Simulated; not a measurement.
# CH₅ClGeSi: one molecule under many settings, part 2 of 2

Gaussian basis; the settings change from run to run. The steps go on from the part before.

## (9) wB97X-V/cc-pVDZ

Set apart from the defaults: density fitting with cc-pVTZ-jkfit, the search for lower states set to light.

The input, in.yaml:

```yaml
crystal:
  periodic: [false, false, false]
  atoms:
    - {symbol: Cl, position_ang: [-2.277616, 0.588912, 0.654455]}
    - {symbol: C, position_ang: [-0.818229, 0.378449, -0.312529]}
    - {symbol: Si, position_ang: [0.871949, 0.867980, 0.377843]}
    - {symbol: Ge, position_ang: [0.288234, -1.296932, -0.174691]}
    - {symbol: H, position_ang: [-1.004644, 0.667672, -1.344628]}
    - {symbol: H, position_ang: [1.729108, 1.750515, -0.450197]}
    - {symbol: H, position_ang: [0.875932, 1.213466, 1.816417]}
    - {symbol: H, position_ang: [0.581485, -1.968225, -1.517207]}
    - {symbol: H, position_ang: [-0.157721, -2.248238, 0.933536]}
basis:
  gaussian: {orbitals: cc-pVDZ, fitting: {mean_field: cc-pVTZ-jkfit}}
hamiltonian: {xc: {name: wB97X-V}}
scf: {lower_state_search: light}
```

Run with:

```bash
dft run in.yaml --threads 4 --pin off --events-out ev --progress --plain --max-ram 10444MiB
```

What it wrote:

```text
Functional definition: wB97X-V
  name "wB97X-V"
  cite "Mardirossian & Head-Gordon, Phys. Chem. Chem. Phys. 16, 9904 (2014) doi:10.1039/C3CP54374A"
  cite "Becke, J. Chem. Phys. 107, 8554 (1997) doi:10.1063/1.475007"
  cite "Vydrov & Van Voorhis, J. Chem. Phys. 133, 244103 (2010) doi:10.1063/1.3521275"
  parameter omega = 0.3/bohr
  parameter cx = 0.167
  parameter cx1 = 0.603
  parameter cx2 = 1.194
  parameter css0 = 0.556
  parameter css1 = -0.257
  parameter cos0 = 1.219
  parameter cos1 = -1.850
  parameter b = 6.0
  parameter c = 0.01
  exchange = spin_sum(e_x_unif_sr(omega)*poly(b97_u_x, 1 - cx, cx1, cx2)) + cx*exact_x_sr(omega) + exact_x_lr(omega)
  correlation = spin_sum(e_c_pw_same_spin*poly(b97_u_same, css0, css1))
      + integral(e_c_pw_opposite_spin*poly(b97_u_opposite, cos0, cos1)) + vv10(b, c)
678 factors; integrals over basis functions are off by at most 5.7e-2 eV
678 factors; integrals over basis functions are off by at most 3.4e-7 eV
mean field evaluation 1: about -78024.8990 eV, gradient 2.0e1 eV
mean field evaluation 2: about -78025.4919 eV, gradient 1.6e1 eV
mean field evaluation 4: about -78026.1323 eV, gradient 7.7e-1 eV
mean field evaluation 8: about -78026.1416 eV, gradient 1.2e-2 eV
mean field -78026.14164936 eV, -2867.4078175954 hartree, gradient 2.0e-5 eV, S^2 0.000000; 0 other end points of the search recorded, 0 dependent functions left out
reference -78026.14164753 eV, -2867.4078175283 hartree; 37, 37 occupied and 65, 65 virtual orbitals, 678 factors
Total energy: -78026.14164753 eV, -2867.4078175283 hartree
```

Run time: 3.3 s. Hardware: 4 threads of Arm Neoverse V2, shared host; peak memory 0.35 GiB.

## (10) revPBE0/aug-pcseg-2

Set apart from the defaults: multiplicity 3, relativity set to none.

in.yaml, as its differences from that of step 9:

```diff
@@ -13,4 +13,5 @@
 basis:
-  gaussian: {orbitals: cc-pVDZ, fitting: {mean_field: cc-pVTZ-jkfit}}
-hamiltonian: {xc: {name: wB97X-V}}
-scf: {lower_state_search: light}
+  gaussian: {orbitals: aug-pcseg-2}
+magnetization: {spin_polarized: true, initial_magnetization: 2}
+hamiltonian: {xc: {name: revPBE0}, pseudopotentials: {relativity: none}}
+output: {forces: true}
```

The command is unchanged.

What it wrote:

```text
Functional definition: revPBE0
  name "revPBE0"
  cite "Zhang & Yang, Phys. Rev. Lett. 80, 890 (1998) doi:10.1103/PhysRevLett.80.890"
  cite "Adamo & Barone, J. Chem. Phys. 110, 6158 (1999) doi:10.1063/1.478522"
  cite "Perdew, Burke & Ernzerhof, Phys. Rev. Lett. 77, 3865 (1996) doi:10.1103/PhysRevLett.77.3865"
  parameter a = 0.25
  parameter kappa = 1.245
  parameter beta = 0.06672455060314922
  exchange = (1 - a)*pbe_x(kappa = kappa, mu = beta*pi^2/3) + a*exact_x
  correlation = pbe_c(beta = beta)
1675 factors; their error is unknown
mean field evaluation 1: about -78018.7398 eV, gradient 3.7e1 eV
mean field evaluation 2: about -77998.2419 eV, gradient 6.5e1 eV
mean field evaluation 4: about -78024.6132 eV, gradient 1.2e1 eV
mean field evaluation 8: about -78025.5572 eV, gradient 3.2e-1 eV
mean field evaluation 16: about -78025.6568 eV, gradient 9.8e-1 eV
mean field evaluation 32: about -78026.0773 eV, gradient 1.0e0 eV
mean field -78026.09462923 eV, -2867.4060896378 hartree, gradient 1.2e-5 eV, S^2 2.008259; 7 other end points of the search recorded, 0 dependent functions left out
the calculation of the forces begins
reference -78026.09472861 eV, -2867.4060932900 hartree; 38, 36 occupied and 282, 284 virtual orbitals, 1675 factors
Total energy: -78026.09472861 eV, -2867.4060932900 hartree
Atom 0 at    -2.277616     0.588912     0.654455 Å, force     0.380954    -0.341763    -0.060124 eV/Å
Atom 1 at    -0.818229     0.378449    -0.312529 Å, force     0.863554     0.804808     0.508021 eV/Å
Atom 2 at     0.871949     0.867980     0.377843 Å, force     0.658076     4.590449     0.823822 eV/Å
Atom 3 at     0.288234    -1.296932    -0.174691 Å, force    -0.799134    -4.743877    -0.833538 eV/Å
Atom 4 at    -1.004644     0.667672    -1.344628 Å, force     0.197929    -0.317565    -0.062528 eV/Å
Atom 5 at     1.729108     1.750515    -0.450197 Å, force    -0.186708     0.386090    -0.207549 eV/Å
Atom 6 at     0.875932     1.213466     1.816417 Å, force    -0.192074    -0.027855     0.094865 eV/Å
Atom 7 at     0.581485    -1.968225    -1.517207 Å, force    -0.301828    -0.070261    -0.423043 eV/Å
Atom 8 at    -0.157721    -2.248238     0.933536 Å, force    -0.620769    -0.280026     0.160073 eV/Å
Dipole moment:     0.140957    -0.016789    -0.169682 e Å
```

Wall time 65 s (4 threads of Arm Neoverse V2, shared host); peak memory 2.2 GiB.

Largest force 4.882 eV/Å, dipole 1.06 D, ⟨S²⟩ 2.008.

## (11) The runs in one table

```
               level  charge  multiplicity  geometry  functions  energy (eV)    time
      r2SCAN50/6-31G       0             1    shaken         74   -78007.174   7.5 s
        BLYP/cc-pVDZ       0             1    scaled        102   -78033.589   0.9 s
revPBE0/x2c-TZVPPall       0             1   relaxed        233   -78677.932   5.5 s
      wB97/def2-SVPD       0             1    scaled        149   -78023.154   3.2 s
    SVWN5/def2-mTZVP       0             1    shaken        114   -77864.982  0.65 s
   RPBE/ANO-RCC-VTZP       0             1   relaxed        211   -78684.702     4 s
          PBE/STO-3G       0             1   relaxed         46   -77122.292   0.7 s
     wB97X-V/cc-pVDZ       0             1   relaxed        102   -78026.142   3.3 s
 revPBE0/aug-pcseg-2       0             3   relaxed        320   -78026.095    65 s
```

## (12) Summary of results

This closing draws on all 2 parts.

| quantity | value |
| --- | --- |
| runs | 9 |
| quickest | SVWN5/def2-mTZVP, 0.65 s |
| slowest | revPBE0/aug-pcseg-2, 65 s |
| spread of total energies, same state and geometry | 1562.4 eV |
| dipole, same state and geometry | 1.77 to 2.82 D |

Run time spans a factor of 99, from SVWN5/def2-mTZVP to revPBE0/aug-pcseg-2. The jobs differ in tasks and options as well as level. Total energies at one charge and spin differ by 1562 eV between levels, so only differences within one level mean anything. Some of these runs are scalar-relativistic and others not, which shifts the totals of all-electron atoms past neon by several eV an atom and more; core potentials, where a basis has them, take the core out of the total altogether. At the PBE0-D4/def2-TZVP geometry and in the same state, the sound runs without point charges leave forces up to 3.18 eV/Å (PBE/STO-3G), against 59.5 eV/Å where the atoms were moved.
